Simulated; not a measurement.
**ZrB2 (P6/mmm): calculation of the elastic constants from a Python script**

A script is to give a calculation of the elastic constants; the system is ZrB2 (P6/mmm).

All numbers are computed with an electronic-structure code through its Python package. Level of theory: DFT PBEsol, plane waves, PAW.

**Measured values to compare with.**

From “Chemical Bonding in Epitaxial ZrB2 Studied by X-ray Spectroscopy”, 2018, arxiv:1801.08663, for a ceramic of ZrB2: lattice constant a 3.167 Å; lattice constant c 3.531 Å.

How close the calculation comes is told below.

## 1. The structure

Symmetry: P6/mmm, No. 191, hexagonal system. Conventional cell: a = 3.170 Å, b = 3.170 Å, c = 3.533 Å, α = 90.00°, β = 90.00°, γ = 120.00°. Zr (site symmetry 6/mmm) has 12 B at 2.54 Å as nearest neighbours. B (site symmetry -6m2) has 3 B at 1.83 Å and 6 Zr at 2.54 Å as nearest neighbours.

No structure file is read: the coordinates are typed or built in the script.

## 2. The code

The input, run_elastic.py:

```python
"""Stiffness tensor and moduli of ZrB2."""

from dataclasses import replace

import dft as az
import numpy as np

structure = (
    az.Lattice.from_parameters(3.17, 3.17, 3.533, alpha=90, beta=90, gamma=120)
    .space_group(191)
    .atom("Zr", [0.0, 0.0, 0.0])
    .atom("B", [1 / 3, 2 / 3, 0.5])
)

base = (
    structure.calculation()
    .functional(az.Functional.PBESOL)
    .occupations(az.OccupationsMethod.FERMI_DIRAC, width=0.15)  # the run then minimises F = E - TS
    .kpoints(16, 16, 12)
)
# first bring the cell to zero stress
rest = base.relax(cell=True).run(threads=1).lattice
relaxed = az.Crystal(lattice=az.Lattice.of(rest.cell_ang))
for site in rest.sites:
    relaxed = relaxed.atom(site.symbol, site.position_frac)
base = replace(base, crystal=relaxed)
print("relaxed volume {:.3f} A^3".format(abs(np.linalg.det(rest.cell_ang))))
result = base.elastic("clamped_ion").run(threads=1)
elastic = result.elastic

print(np.array2string(np.round(elastic.c_gpa, 1) + 0.0, suppress_small=True))
print("Voigt stress of the unstrained cell (GPa, tension positive):", np.round(elastic.sigma0_gpa, 3) + 0.0)
print("smallest eigenvalue of C:", round(elastic.stability.min_eigenvalue_gpa, 1), "GPa; tensor positive definite:", elastic.stability.min_eigenvalue_gpa > 0)
# averaged moduli need a positive definite tensor
if elastic.stability.min_eigenvalue_gpa > 0:
    m = elastic.moduli
    print(f"K = {m.k_hill_gpa:.1f}, G = {m.g_hill_gpa:.1f}, E = {m.youngs_gpa:.1f} GPa, Poisson ratio {m.poisson:.3f}, K/G = {m.k_hill_gpa / m.g_hill_gpa:.2f}")
```

## 3. The calls as engine input

The engine receives this input (first run):

```yaml
crystal:
  lattice:
    a: 3.17
    b: 3.17
    c: 3.533
    alpha: 90.0
    beta: 90.0
    gamma: 120.0
  space_group: 191
  atoms:
    - { symbol: Zr, position: [0.0, 0.0, 0.0] }
    - { symbol: B, position: [0.3333333333333333, 0.6666666666666666, 0.5] }
kpoints:
  mp_grid:
    grid: [16, 16, 12]
hamiltonian:
  xc: pbesol
scf:
  occupations:
    method: fermi_dirac
    width: 0.15
relax:
  cell: {}
```

## 4. Running it

Run with:

```
python run_elastic.py
```

The log of the run:

```text
DeckWarning: basis.ecutwfc = 420 eV, auto-derived from the records' recommended cutoffs: set by Zr (normal level)
relaxed volume 30.235 A^3
[[587.6  54.1 129.2   0.    0.    0. ]
 [ 54.1 587.6 129.2   0.    0.    0. ]
 [129.2 129.2 452.1   0.    0.    0. ]
 [  0.    0.    0.  266.    0.    0. ]
 [  0.    0.    0.    0.  266.    0. ]
 [  0.    0.    0.    0.    0.  266.7]]
Voigt stress of the unstrained cell (GPa, tension positive): [0.018 0.018 0.027 0.    0.    0.   ]
smallest eigenvalue of C: 266.0 GPa; tensor positive definite: True
K = 249.9, G = 243.5, E = 551.4 GPa, Poisson ratio 0.132, K/G = 1.03
```

(Warnings from the package without file and line.)

It took 2.3 min on 1 thread of Arm Neoverse V2, shared host; peak memory 0.73 GiB.

## 5. Inputs of later runs

The engine's inputs for the other runs:

Run 2, against run 1:

```diff
@@ -3,7 +3,3 @@
-    a: 3.17
-    b: 3.17
-    c: 3.533
-    alpha: 90.0
-    beta: 90.0
-    gamma: 120.0
-  space_group: 191
+    - [3.155473676830059, -1.701187040006775e-18, -2.3253653305895775e-18]
+    - [-1.5777368384150288, 2.7327203651079195, -1.8327084648274825e-18]
+    - [2.1275087560775133e-16, 3.6912933908289587e-16, 3.5063110930680526]
@@ -11,2 +7,3 @@
-    - { symbol: Zr, position: [0.0, 0.0, 0.0] }
-    - { symbol: B, position: [0.3333333333333333, 0.6666666666666666, 0.5] }
+    - { symbol: Zr, position: [-7.91233970907062e-36, 1.0547414178132654e-34, 9.273015376718553e-69] }
+    - { symbol: B, position: [0.33333333333333326, 0.6666666666666665, 0.49999999999999994] }
+    - { symbol: B, position: [0.6666666666666666, 0.33333333333333326, 0.49999999999999994] }
@@ -22,2 +19,2 @@
-relax:
-  cell: {}
+elastic:
+  mode: clamped_ion
```

A comment line of the script is reworded here; the code is as run.

## 6. The engine's runs

From the records of these 2 runs:

```csv
run,kind of run,energy from run 1 (meV/atom),final volume (Å³/atom),pressure (GPa),SCF cycles in all,CPU time (s)
1,relaxation,0.00,10.08,-0.02,38,23
2,elastic constants,0.00,10.08,-0.02,62,110
```

Energies are free energies F = E - TS of the smeared occupations. 

## 7. The relaxation of run 1, step by step

Step by step:

| step | energy from step 1 (eV/cell) | largest force component (eV/Å) | pressure (GPa) | volume (Å³) |
| --- | --- | --- | --- | --- |
| 1 | 0.0000 | 0.0000 | -4.04 | 30.75 |
| 2 | -0.0042 | 0.0000 | 2.13 | 29.97 |
| 3 | -0.0071 | 0.0000 | 0.18 | 30.22 |
| 4 | -0.0073 | 0.0000 | -0.05 | 30.24 |
| 5 | -0.0073 | 0.0000 | 0.00 | 30.24 |
| 6 | -0.0067 | 0.0000 | -0.02 | 30.24 |

Step 1 is the start. Step 6 repeats the geometry before it on a plane-wave basis chosen anew for that cell, so its energy need not be comparable with the rows above.

|  | before | after | change |
| --- | --- | --- | --- |
| a (Å) | 3.170 | 3.155 | -0.5 % |
| b (Å) | 3.170 | 3.155 | -0.5 % |
| c (Å) | 3.533 | 3.506 | -0.8 % |
| volume (Å³/atom) | 10.25 | 10.08 | -1.7 % |
| shortest distance (Å) | 1.830 | 1.822 | -0.5 % |
| space group (0.01 Å) | P6/mmm | P6/mmm | same |

The run keeps the 24 symmetry operations of the start, so it could not have lowered the symmetry.

## 8. Elastic constants

C in GPa, Voigt order xx yy zz yz xz xy:

```
587.6  54.1 129.2   0.0   0.0   0.0
 54.1 587.6 129.2   0.0   0.0   0.0
129.2 129.2 452.1   0.0   0.0   0.0
  0.0   0.0   0.0 266.0   0.0   0.0
  0.0   0.0   0.0   0.0 266.0   0.0
  0.0   0.0   0.0   0.0   0.0 266.7
```

Its eigenvalues (GPa): 266.0, 266.0, 266.7, 341.1, 533.4, 752.8.

## 9. What came out

| quantity | value |
| --- | --- |
| runs compared | 2 |
| moves of the relaxation of run 1 | 4 |
| energy gained in run 1 (ahead of the last change of basis) | 2.4 meV/atom |
| last largest force component of run 1 | 0.0000 eV/Å |
| relaxed conventional cell of run 1 | a = 3.155 Å, b = 3.155 Å, c = 3.506 Å, α = 90.00°, β = 90.00°, γ = 120.00° |
| space group at the end of run 1 | P6/mmm |
| bulk modulus (Hill) | 249.9 GPa |
| shear modulus (Hill) | 243.5 GPa |
| least eigenvalue of C | 266.0 GPa |

**Reading.** In CPU time, run 2 (elastic constants) cost about 4.9 times as much as run 1 (relaxation). Against the measured lattice constant a of ZrB2, 3.167 Å (ceramic; “Chemical Bonding in Epitaxial ZrB2 Studied by X-ray Spectroscopy”, 2018, arxiv:1801.08663), the calculated 3.155 Å is off by -0.4 %. A measured lattice constant c of ZrB2 is 3.531 Å (ceramic; “Chemical Bonding in Epitaxial ZrB2 Studied by X-ray Spectroscopy”, 2018, arxiv:1801.08663); the calculated 3.506 Å misses it by -0.7 %. That is the cell relaxed with PBEsol, without thermal expansion or zero-point motion. In run 1, over 4 moves the cell shrank by 1.7 % in volume, and the space group stayed P6/mmm. All eigenvalues of C are positive, so the cell resists every small strain. The ratio K/G is 1.03, on the brittle side of Pugh's 1.75. What to keep in mind:
- A positive definite tensor excludes instabilities under uniform strain alone; phonons elsewhere in the zone can still be imaginary.
- These are clamped-ion constants: where atoms have free coordinates under strain, the relaxed-ion ones can be far smaller or negative, so this tensor doesn't settle whether the crystal is stable.
- Shear constants of a metal converge slowly with the k-point mesh and can be wrong in sign on a coarse one; the constants belong to the cell that was strained.
